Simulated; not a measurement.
# C: symmetry broken, then relaxed, part 2 of 3

The task, for C: relax the cell and break the symmetry and see whether a relaxation comes back.

DFT r2SCAN, scalar-relativistic, plane waves, PAW. Earlier steps stand in the parts before.

### 4 The reference: the undisturbed cell on the scan's mesh

The input, input.yaml:

```yaml
crystal:
  lattice:
    - [-4.2411970933, 0.0, 0.0]
    - [0.0, 0.0, -5.0094171855]
    - [2.1205985467, -4.3694582401, 2.5047085927]
  atoms:
    - { symbol: C, position: [0.0186611412, 0.8334171429, 0.6668342857] }
    - { symbol: C, position: [0.0186611412, 0.3334171429, 0.6668342857] }
    - { symbol: C, position: [0.9813388588, 0.6665828571, 0.3331657143] }
    - { symbol: C, position: [0.9813388588, 0.1665828571, 0.3331657143] }
    - { symbol: C, position: [0.6481731445, 0.8334171429, 0.6668342857] }
    - { symbol: C, position: [0.6481731445, 0.3334171429, 0.6668342857] }
    - { symbol: C, position: [0.3518268555, 0.6665828571, 0.3331657143] }
    - { symbol: C, position: [0.3518268555, 0.1665828571, 0.3331657143] }
    - { symbol: C, position: [0.7736723476, 0.339203876, 0.178407752] }
    - { symbol: C, position: [0.7736723476, 0.839203876, 0.178407752] }
    - { symbol: C, position: [0.2263276524, 0.160796124, 0.821592248] }
    - { symbol: C, position: [0.2263276524, 0.660796124, 0.821592248] }
    - { symbol: C, position: [0.4047354045, 0.339203876, 0.178407752] }
    - { symbol: C, position: [0.4047354045, 0.839203876, 0.178407752] }
    - { symbol: C, position: [0.5952645955, 0.160796124, 0.821592248] }
    - { symbol: C, position: [0.5952645955, 0.660796124, 0.821592248] }
basis:
  ecutwfc: 500
kpoints:
  mp_grid: { grid: [6, 6, 6] }
hamiltonian:
  xc: r2scan
scf:
  occupations: { method: gaussian, width: 0.05 }
output:
  forces: true
  stress: true
  eigenvalues: true
```

Started as:

```
$ dft run input.yaml --threads 2 --pin off --max-ram 5120MiB --backend cpu --events-out ev --progress --plain --runs-dir out
```

What it wrote:

```text
Warning: RAYON_NUM_THREADS=2 ignored (pool sized by the plan → 2); use --threads N
Engine: dft, x86_64-unknown-linux-gnu
Pseudopotentials: kind: paw
Pseudopotential: C, paw, valence charge 4, recommended cutoff 500 eV (meta_gga), C.paw
Functional definition: r2SCAN
  parameter k0 = 0.174
  parameter k1 = 0.065
  parameter a1 = 4.9479
  exchange = r2scan_x(k0 = k0, k1 = k1, a1 = a1)
  correlation = r2scan_c
Crystal: 16 atoms, lattice volume = 92.833 Å³
Basis set: ecut = 500 eV, 2337 PW (Γ), exchange–correlation on 128×160×160 points (64 copies of the dense FFT grid, shifted against one another)
Bands: 48, of which v1, the nominal top of the filled ones, is band 32 counted from 1 (31 counted from 0)
Symmetry: 16 space group operations
Space group: Cmmm (ITA 65), of the structure as read, at distance tolerance 4.5e-5 Å
k-points: 46 of 216
Non-local potential: C, projectors of the file, l = 0: 2, l = 1: 2, l = 2: 1
PAW form: soft (Blöchl's): semilocal exchange-correlation on the pseudo side does not see the compensation charge
PAW frozen core: C, regenerated for the run's functional (the file was generated under x = pbe(κ = 0.804, μ = 0.2195149727645171), c = pbe(β = 0.06672455060314922))
PAW one-centre angular grid: C, 302 points (default); XC on 239 of its mesh's 2573 points in the sphere
Initial density: superposition of atomic densities (neutral atoms: chi_scale 0, normalization atom), corrected by the library's trained network
Initial wavefunctions: pseudopotential atomic-orbital guess
Functional: x = r2scan, c = r2scan; τ floored in thin density (d = 2e-4 eV/Å³)
SCF iter   1: F=—  HF=-4022.179220 eV  |F-HF|=—  |Δ(HF+E_count)|=         —  Δρ=9.54e-3  dr2=2.81e-2  dr2_τ=3.03e0  ethr=1.77e-3  ⟨swp⟩=6.7  Hψ=9864  notcnv=0  defer=95
preconditioner: auto → Resta (q_TF=auto, 2.564 Å⁻¹)  ε∞=4.1  [insulator: Δε(μ)=3.564 eV  Ē_g=17.610 eV  σ=0.050 eV  W_gap=1.00  n_scr=28 (ndim 8)  ℏωp=30.8 eV  f_vac=0.000  D(μ)=0.00/eV (n_scr^D=0)  ε∞_Penn≈4.1]
SCF iter   2: F=—  HF=-4022.629186 eV  |F-HF|=—  |Δ(HF+E_count)|=   4.50e-1  Δρ=6.43e-3  dr2=1.23e-2  dr2_τ=5.70e-4  ethr=4.39e-5  ⟨swp⟩=2.3  Hψ=4353  notcnv=0  defer=449
SCF iter   3: F=—  HF=-4022.629337 eV  |F-HF|=—  |Δ(HF+E_count)|=   1.52e-4  Δρ=1.75e-3  dr2=9.07e-4  dr2_τ=1.93e-4  ethr=1.92e-5  ⟨swp⟩=2.5  Hψ=3260  notcnv=0  defer=127
automatic band count: iteration 3 solves 41 bands in place of 48: the levels show a gap, and the empty bands left out lie too high to hold charge; the band table lists the bands solved (type scf.n_extra_bands for more)
SCF iter   4: F=—  HF=-4022.629588 eV  |F-HF|=—  |Δ(HF+E_count)|=   2.51e-4  Δρ=4.19e-4  dr2=6.09e-5  dr2_τ=3.62e-6  ethr=1.42e-6  ⟨swp⟩=2.5  Hψ=3239  notcnv=0  defer=127
SCF iter   5: F=—  HF=-4022.629605 eV  |F-HF|=—  |Δ(HF+E_count)|=   1.70e-5  Δρ=4.97e-5  dr2=1.12e-6  dr2_τ=6.30e-8  ethr=9.51e-8  ⟨swp⟩=2.7  Hψ=3235  notcnv=0  defer=127
SCF iter   6: F=-4022.629606 eV  HF=-4022.629606 eV  |F-HF|=4.47e-9  |Δ(HF+E_count)|=   2.64e-7  Δρ=6.55e-6  dr2=1.64e-8  dr2_τ=2.58e-9  ethr=1.56e-10  ⟨swp⟩=10.5  Hψ=9143  notcnv=0
SCF 1 converged in 6 iterations: F = -4022.629606 eV  dr2 = 1.64e-8
SCF converged after 6 iterations
Free energy (F): -4022.629606 eV
Harris-Foulkes:  -4022.629606 eV  (|F-HF|=4.47e-9)
Internal energy: -4022.629606 eV  (E = F + TS)
E sigma→0 (E₀):  -4022.629606 eV
Fermi energy:    14.881035 eV
--- Per-component energies (eV) ---
  E_band       = 220.050315
  E_kinetic    = 1472.003837
  E_local      = -1056.507637  (includes V_loc(G=0)·N_el)
  E_nonlocal   = 421.068107
  E_hartree    = 245.544514
  E_xc         = -766.127932
  E_vxc        = -1058.936591  (∫ρ·V_xc dr)
  E_paw        = -1611.288831  (= ΣΔE_a)
  E_vpaw       = -104.773316  (= ΣTr[D̂ρ^β])
  E_aug_tail   = 0.000068  (compensation charges beyond the density's cutoff)
  E_vtau       = 56.106331  (kinetic-family band-sum trace: ∫τ·v_τ [+ j·A + Jᵃ·Aᵃ] dr)
  E_ewald      = -2726.925352
  E_core_change = -0.396380  (= ΣΔE_core)
  E_smearing   = -0.000000  (= −TS)
  E_closure    = -0.000000  (closes the sum)
  Σ components = -4022.629606   (vs F -4022.629606, Δ=0.00e0)
--- Forces (eV/Å), atoms counted from 1 ---
  atom   1  C      0.00016753     0.00016440     0.00000000
  atom   2  C      0.00016753     0.00016440     0.00000000
  atom   3  C     -0.00016753    -0.00016440    -0.00000000
  atom   4  C     -0.00016753    -0.00016440    -0.00000000
  atom   5  C     -0.00016753     0.00016440     0.00000000
  atom   6  C     -0.00016753     0.00016440     0.00000000
  atom   7  C      0.00016753    -0.00016440    -0.00000000
  atom   8  C      0.00016753    -0.00016440    -0.00000000
  atom   9  C     -0.00001277    -0.00004239    -0.00000000
  atom  10  C     -0.00001277    -0.00004239    -0.00000000
  atom  11  C      0.00001277     0.00004239     0.00000000
  atom  12  C      0.00001277     0.00004239     0.00000000
  atom  13  C      0.00001277    -0.00004239    -0.00000000
  atom  14  C      0.00001277    -0.00004239    -0.00000000
  atom  15  C     -0.00001277     0.00004239     0.00000000
  atom  16  C     -0.00001277     0.00004239     0.00000000
  max |Σ_I F_I| component: 2.17e-17 eV/Å
--- Stress (GPa, compression-positive) ---
       -0.008553      -0.000000      -0.000000
       -0.000000      -0.004359      -0.000000
       -0.000000      -0.000000       0.001171
  P = ⅓ Tr σ = -0.0039 GPa (-0.039 kbar)
--- Band table (eV; the first three rows and the last of 46) ---
  k-point 0: bands = ["-9.7068", "-4.6451", "-4.3551", "-4.3197", "-3.0411", "-2.9107", "-2.3898", "-2.3257", "-2.0734", "0.0389", "0.2790", "0.4431", "1.7592", "3.1218", "3.4573", "4.6008", "4.7493", "6.3756", "6.5436", "7.1689", "7.3274", "7.3999", "7.6488", "7.6727", "8.3630", "8.4249", "9.0027", "9.7232", "10.8410", "10.9868", "11.1585", "11.8228", "17.4812", "17.7026", "17.9673", "18.2377", "18.3868", "18.4299", "18.6231", "19.1727", "21.5935"]
  k-point 1: bands = ["-9.5321", "-5.5302", "-4.8622", "-4.5444", "-3.4646", "-1.9809", "-1.8970", "-1.5998", "-1.4782", "0.1655", "0.3361", "0.5937", "2.3382", "3.1901", "3.2167", "4.0033", "4.0672", "5.9389", "6.1525", "6.5165", "6.5336", "7.4759", "7.6749", "8.0502", "8.0647", "8.3245", "9.3809", "10.3168", "10.4777", "10.5840", "11.8028", "12.0513", "17.7401", "18.0164", "18.2534", "18.6748", "18.6788", "18.7361", "19.2302", "20.2587", "21.9599"]
  k-point 2: bands = ["-9.0108", "-6.9681", "-5.1746", "-4.8671", "-3.9312", "-1.4619", "-0.8094", "-0.6485", "-0.1833", "0.4945", "1.0254", "1.5091", "2.3543", "2.9698", "3.0445", "3.3584", "3.4710", "4.1007", "4.6739", "6.2510", "6.2821", "6.9932", "7.0984", "7.3477", "8.5923", "8.9058", "9.1375", "9.4074", "9.8907", "12.3528", "12.4875", "12.6517", "18.2672", "18.7306", "19.0371", "19.0777", "19.5489", "19.6380", "21.0445", "21.0803", "21.3547"]
  k-point 45: bands = ["-6.9604", "-6.9604", "-5.9240", "-5.9240", "-4.2529", "-4.2529", "-2.5282", "-2.5282", "1.0373", "1.0373", "2.5544", "2.5544", "4.0524", "4.0524", "4.7307", "4.7307", "5.4354", "5.4354", "6.0244", "6.0244", "6.8881", "6.8881", "7.2424", "7.2424", "7.6278", "7.6278", "8.7884", "8.7884", "9.4952", "9.4952", "9.7428", "9.7428", "18.7287", "18.7287", "19.3208", "19.3208", "19.8022", "19.8022", "21.7770", "21.7770", "22.3523"]
```

Wall time 11 s (2 threads of Intel Xeon Platinum 8259CL at 2.50GHz (Skylake/Cascade Lake), shared host); peak memory 0.72 GiB.

The cell is repeated 2 times, 16 atoms in all. Reference values: F = -4022.6296 eV; pressure 0.00 GPa; largest force 0.000 eV/Å; gap on the mesh 3.60 eV.

### 5 The disturbance

A zone-boundary wave of random shape, sigma 0.1 Å. Displacements in the unstrained cell, with the mean shift removed:

| atom | ux (Å) | uy (Å) | uz (Å) |
| --- | --- | --- | --- |
| C1 | 0.092 | -0.108 | -0.025 |
| C2 | -0.092 | 0.108 | 0.025 |
| C3 | -0.116 | 0.072 | -0.061 |
| C4 | 0.116 | -0.072 | 0.061 |
| C5 | -0.125 | 0.024 | -0.095 |
| C6 | 0.125 | -0.024 | 0.095 |
| C7 | -0.148 | 0.234 | -0.080 |
| C8 | 0.148 | -0.234 | 0.080 |
| C9 | -0.113 | 0.033 | -0.009 |
| C10 | 0.113 | -0.033 | 0.009 |
| C11 | 0.065 | -0.080 | 0.155 |
| C12 | -0.065 | 0.080 | -0.155 |
| C13 | 0.002 | 0.162 | 0.158 |
| C14 | -0.002 | -0.162 | -0.158 |
| C15 | -0.124 | 0.027 | 0.067 |
| C16 | 0.124 | -0.027 | -0.067 |

### 6 The disturbed cell, one point

The input, input.yaml:

```yaml
crystal:
  lattice:
    - [-4.2411970933, 0.0, 0.0]
    - [0.0, 0.0, -5.0094171855]
    - [2.1205985467, -4.3694582401, 2.5047085927]
  atoms:
    - { symbol: C, position: [0.0093880314, 0.8506955404, 0.6914507798] }
    - { symbol: C, position: [0.027934251, 0.3161387453, 0.6422177916] }
    - { symbol: C, position: [1.0003743657, 0.6704859908, 0.3166561102] }
    - { symbol: C, position: [0.9623033519, 0.1626797235, 0.3496753184] }
    - { symbol: C, position: [0.6748952402, 0.8495878845, 0.6612905957] }
    - { symbol: C, position: [0.6214510488, 0.3172464012, 0.6723779757] }
    - { symbol: C, position: [0.3600692351, 0.6558811377, 0.2796951366] }
    - { symbol: C, position: [0.3435844759, 0.1772845766, 0.386636292] }
    - { symbol: C, position: [0.7965930922, 0.337287096, 0.1707851284] }
    - { symbol: C, position: [0.7507516029, 0.841120656, 0.1860303756] }
    - { symbol: C, position: [0.2202184095, 0.1389184764, 0.8398906249] }
    - { symbol: C, position: [0.2324368954, 0.6826737716, 0.8032938711] }
    - { symbol: C, position: [0.385820804, 0.2892293034, 0.1413956368] }
    - { symbol: C, position: [0.4236500049, 0.8891784486, 0.2154198672] }
    - { symbol: C, position: [0.6213843613, 0.1442742531, 0.815356194] }
    - { symbol: C, position: [0.5691448298, 0.6773179949, 0.827828302] }
basis:
  ecutwfc: 500
kpoints:
  mp_grid: { grid: [6, 6, 6] }
hamiltonian:
  xc: r2scan
scf:
  occupations: { method: gaussian, width: 0.05 }
output:
  forces: true
  stress: true
  eigenvalues: true
  write_density: true
  write_potential: true
  elf: true
  volumetric_format: npy
```

Started as:

```
$ dft run input.yaml --threads 2 --pin off --max-ram 5120MiB --backend cpu --events-out ev --progress --plain --runs-dir out
```

What it wrote:

```text
Warning: RAYON_NUM_THREADS=2 ignored (pool sized by the plan → 2); use --threads N
[... 9 set-up lines as earlier in the session ...]
Crystal: 16 atoms, lattice volume = 92.833 Å³
Basis set: ecut = 500 eV, 2337 PW (Γ), exchange–correlation on 128×160×160 points (64 copies of the dense FFT grid, shifted against one another)
Bands: 48, of which v1, the nominal top of the filled ones, is band 32 counted from 1 (31 counted from 0)
Symmetry: 1 space group operations
Space group: P1 (ITA 1), of the structure as read, at distance tolerance 4.5e-5 Å
k-points: 112 of 216 (time reversal used)
[... 7 set-up lines as earlier in the session ...]
SCF iter   1: F=—  HF=-4011.470545 eV  |F-HF|=—  |Δ(HF+E_count)|=         —  Δρ=1.38e-2  dr2=8.64e-2  dr2_τ=3.40e0  ethr=1.77e-3  ⟨swp⟩=5.8  Hψ=24412  notcnv=0  defer=492
preconditioner: auto → Resta (q_TF=auto, 2.564 Å⁻¹)  ε∞=4.3  [insulator: Δε(μ)=1.152 eV  Ē_g=16.922 eV  σ=0.050 eV  W_gap=1.00  n_scr=28 (ndim 8)  ℏωp=30.8 eV  f_vac=0.000  D(μ)=0.00/eV (n_scr^D=0)  ε∞_Penn≈4.3]
SCF iter   2: F=—  HF=-4011.864363 eV  |F-HF|=—  |Δ(HF+E_count)|=   3.94e-1  Δρ=8.51e-3  dr2=2.70e-2  dr2_τ=1.11e-3  ethr=1.35e-4  ⟨swp⟩=2.0  Hψ=10510  notcnv=0  defer=1138
SCF iter   3: F=—  HF=-4011.863192 eV  |F-HF|=—  |Δ(HF+E_count)|=   1.17e-3  Δρ=9.25e-4  dr2=5.29e-4  dr2_τ=2.80e-4  ethr=4.22e-5  ⟨swp⟩=2.9  Hψ=7739  notcnv=0  defer=1138
SCF iter   4: F=—  HF=-4011.863251 eV  |F-HF|=—  |Δ(HF+E_count)|=   5.93e-5  Δρ=3.61e-4  dr2=5.96e-5  dr2_τ=7.08e-6  ethr=8.27e-7  ⟨swp⟩=2.1  Hψ=7189  notcnv=0  defer=1138
SCF iter   5: F=—  HF=-4011.863270 eV  |F-HF|=—  |Δ(HF+E_count)|=   1.84e-5  Δρ=9.39e-5  dr2=6.63e-6  dr2_τ=1.62e-6  ethr=9.31e-8  ⟨swp⟩=2.0  Hψ=7698  notcnv=0  defer=1138
SCF iter   6: F=—  HF=-4011.863270 eV  |F-HF|=—  |Δ(HF+E_count)|=   3.29e-7  Δρ=1.77e-5  dr2=2.06e-7  dr2_τ=3.64e-8  ethr=1.04e-8  ⟨swp⟩=2.0  Hψ=7272  notcnv=0  defer=1138
SCF iter   7: F=-4011.863270 eV  HF=-4011.863270 eV  |F-HF|=1.18e-8  |Δ(HF+E_count)|=   8.98e-8  Δρ=5.77e-6  dr2=2.85e-8  dr2_τ=5.78e-9  ethr=1.56e-10  ⟨swp⟩=17.5  Hψ=42735  notcnv=0
SCF 1 converged in 7 iterations: F = -4011.863270 eV  dr2 = 2.85e-8
SCF converged after 7 iterations
Free energy (F): -4011.863270 eV
Harris-Foulkes:  -4011.863270 eV  (|F-HF|=1.18e-8)
Internal energy: -4011.863270 eV  (E = F + TS)
E sigma→0 (E₀):  -4011.863270 eV
Fermi energy:    14.667633 eV
--- Per-component energies (eV) ---
  E_band       = 210.752821
  E_kinetic    = 1488.055964
  E_local      = -1145.208598  (includes V_loc(G=0)·N_el)
  E_nonlocal   = 430.658481
  E_hartree    = 275.021415
  E_xc         = -768.375829
  E_vxc        = -1062.771457  (∫ρ·V_xc dr)
  E_paw        = -1613.079851  (= ΣΔE_a)
  E_vpaw       = -106.785595  (= ΣTr[D̂ρ^β])
  E_aug_tail   = 0.000077  (compensation charges beyond the density's cutoff)
  E_vtau       = 56.761001  (kinetic-family band-sum trace: ∫τ·v_τ [+ j·A + Jᵃ·Aᵃ] dr)
  E_ewald      = -2678.538549
  E_core_change = -0.396380  (= ΣΔE_core)
  E_smearing   = -0.000000  (= −TS)
  E_closure    = 0.000000  (closes the sum)
  Σ components = -4011.863270   (vs F -4011.863270, Δ=0.00e0)
--- Forces (eV/Å), atoms counted from 1 ---
  atom   1  C     -6.04873660     4.95923601     1.85133602
  atom   2  C      6.21630149    -9.96796147    -1.15179011
  atom   3  C      2.49097515     0.02752821     1.83591381
  atom   4  C     -5.00028053     6.31123287    -1.60269030
  atom   5  C      5.75681401     1.41381117     5.81942627
  atom   6  C     -3.64161185    -3.22227228    -6.01452505
  atom   7  C      4.82260370    -5.30787810     3.34562076
  atom   8  C     -1.96300491     8.17576714    -2.31276229
  atom   9  C      2.67941663    -1.41172397     1.66894981
  atom  10  C     -4.50904719     1.18907116    -2.06881922
  atom  11  C     -3.66845395     8.14804897    -5.27633344
  atom  12  C      5.94268382    -2.00948673     4.84114525
  atom  13  C     -1.71466045   -11.81157970    -6.14590355
  atom  14  C      1.03913280     5.90905448     5.02528858
  atom  15  C      4.43329753    -2.45926575    -0.94678775
  atom  16  C     -6.83539403     0.05645453     1.13198222
  max |Σ_I F_I| component: 5.10e-5 eV/Å
--- Stress (GPa, compression-positive) ---
       31.195596       4.755724      -1.193763
        4.755723      38.799587       3.420855
       -1.193764       3.420856      17.413433
  P = ⅓ Tr σ = 29.1362 GPa (291.362 kbar)
--- Band table (eV; the first three rows and the last of 112) ---
  k-point 0: bands = ["-10.1484", "-5.8827", "-5.0452", "-4.3454", "-4.1288", "-3.4824", "-2.9842", "-2.2046", "-1.6852", "-0.3054", "0.2378", "0.6134", "1.6833", "2.8479", "3.3002", "4.3835", "4.6008", "5.6343", "6.2514", "6.4859", "6.5962", "6.7586", "6.8808", "7.4905", "9.0605", "9.3472", "9.5482", "10.3819", "11.3150", "11.3718", "11.6437", "11.9939", "15.2541", "16.1952", "16.6105", "17.1699", "17.6822", "18.1727", "19.0177", "20.2067", "20.8918", "21.1874", "21.6653", "22.1571", "22.4752", "22.6086", "23.3882", "23.6576"]
  k-point 1: bands = ["-9.9843", "-6.4844", "-5.2917", "-4.8302", "-4.2527", "-2.9335", "-2.3817", "-1.7315", "-1.2747", "-0.2133", "0.2971", "0.7972", "2.0884", "2.9432", "3.1450", "3.8211", "3.9237", "5.1860", "5.7283", "6.1866", "6.5381", "6.8953", "7.0264", "7.7973", "8.3892", "8.8124", "9.9192", "10.4427", "10.7552", "11.3792", "12.2734", "12.5527", "15.5867", "16.5802", "16.7999", "17.4920", "18.0689", "18.5790", "19.4745", "20.2984", "20.7089", "21.0708", "21.7557", "22.2188", "22.2592", "22.4712", "22.9597", "23.4116"]
  k-point 2: bands = ["-9.5004", "-7.6153", "-5.5976", "-5.2630", "-4.4968", "-2.3197", "-1.4419", "-0.9317", "-0.4105", "0.1902", "0.8374", "1.2919", "2.1695", "2.7490", "2.8395", "2.9850", "3.7576", "4.1373", "4.6262", "5.4134", "6.3182", "6.4959", "7.1887", "7.8219", "8.4470", "8.8911", "9.0967", "9.4458", "10.3976", "12.6258", "12.9504", "13.5153", "16.4076", "17.0559", "17.4106", "18.2978", "18.6124", "19.1825", "19.5733", "20.0833", "20.6878", "20.8711", "21.7457", "21.9468", "22.4087", "22.6443", "22.8544", "23.2815"]
  k-point 111: bands = ["-8.0043", "-7.3776", "-6.1098", "-6.0449", "-5.4788", "-4.7769", "-2.3912", "-1.0747", "-0.7595", "-0.0478", "2.1929", "2.6381", "3.4024", "3.6059", "4.0843", "4.7014", "4.9332", "5.6438", "5.6952", "5.9804", "6.4719", "6.7186", "7.1659", "7.5287", "7.9177", "8.2156", "8.3797", "8.8893", "9.1083", "9.9016", "10.8103", "11.1944", "15.6632", "17.5522", "18.1538", "18.5658", "19.1851", "19.6126", "20.0950", "20.2857", "20.5047", "21.1233", "21.7696", "21.9737", "22.4268", "22.6637", "23.1299", "23.4734"]
```

Run time: 54 s. Hardware: 2 threads of Intel Xeon Platinum 8259CL at 2.50GHz (Skylake/Cascade Lake), shared host; peak memory 0.87 GiB.

Density in a lattice plane of the grid's cell (edges 4.24 and 5.46 Å, at 0.163 of the third edge), which holds C.

Ten even steps from '0' (0.11 e/Å³) to '9' (2.20 e/Å³):
```
002489852224554200
013699753346764200
025787644567763100
135776544678853100
135653223578742000
234321112466531001
333210012354321011
332100012343211112
442100124443111123
653212356542101135
864445677531001257
876678787420001379
777778775210002478
755556653100012577
432234432100013565
111122332110113443
000012333211122321
000023443211122210
000135653211233210
001258752112343200
```
Columns run along the first of these edges and rows up along the second, over one cell in 18 and 20 even steps from the bottom left corner. Atoms in the plane (fractional): C at (0.96, 0.35), C at (0.34, 0.39), C at (0.22, 0.84), C at (0.62, 0.82).

ELF in the same plane.

Values, 12 rows by 10 columns:
```
0.09 0.52 0.61 0.61 0.61 0.49 0.61 0.71 0.65 0.18
0.28 0.49 0.11 0.44 0.85 0.75 0.10 0.26 0.44 0.08
0.52 0.77 0.66 0.69 0.72 0.62 0.58 0.70 0.31 0.08
0.65 0.77 0.52 0.21 0.32 0.68 0.78 0.58 0.26 0.29
0.59 0.56 0.18 0.09 0.37 0.60 0.50 0.43 0.39 0.46
0.84 0.61 0.39 0.52 0.72 0.79 0.50 0.23 0.31 0.71
0.42 0.65 0.85 0.34 0.27 0.58 0.21 0.06 0.42 0.69
0.13 0.86 0.81 0.21 0.40 0.40 0.07 0.10 0.46 0.18
0.61 0.61 0.58 0.68 0.67 0.33 0.09 0.22 0.67 0.70
0.31 0.14 0.45 0.71 0.65 0.52 0.30 0.38 0.70 0.70
0.07 0.10 0.50 0.66 0.61 0.51 0.31 0.44 0.59 0.42
0.04 0.30 0.79 0.91 0.71 0.20 0.34 0.79 0.77 0.35
```
Columns run along the first of these edges and rows up along the second, over one cell in 10 and 12 even steps from the bottom left corner. Atoms in the plane (fractional): C at (0.96, 0.35), C at (0.34, 0.39), C at (0.22, 0.84), C at (0.62, 0.82).

Both are smooth fields of the valence electrons: close to the nuclei they are not physical.

Outside the cores ELF peaks at 0.95 on the C–C line, 0.8 Å from C.

(Continued in part 3 of 3.)
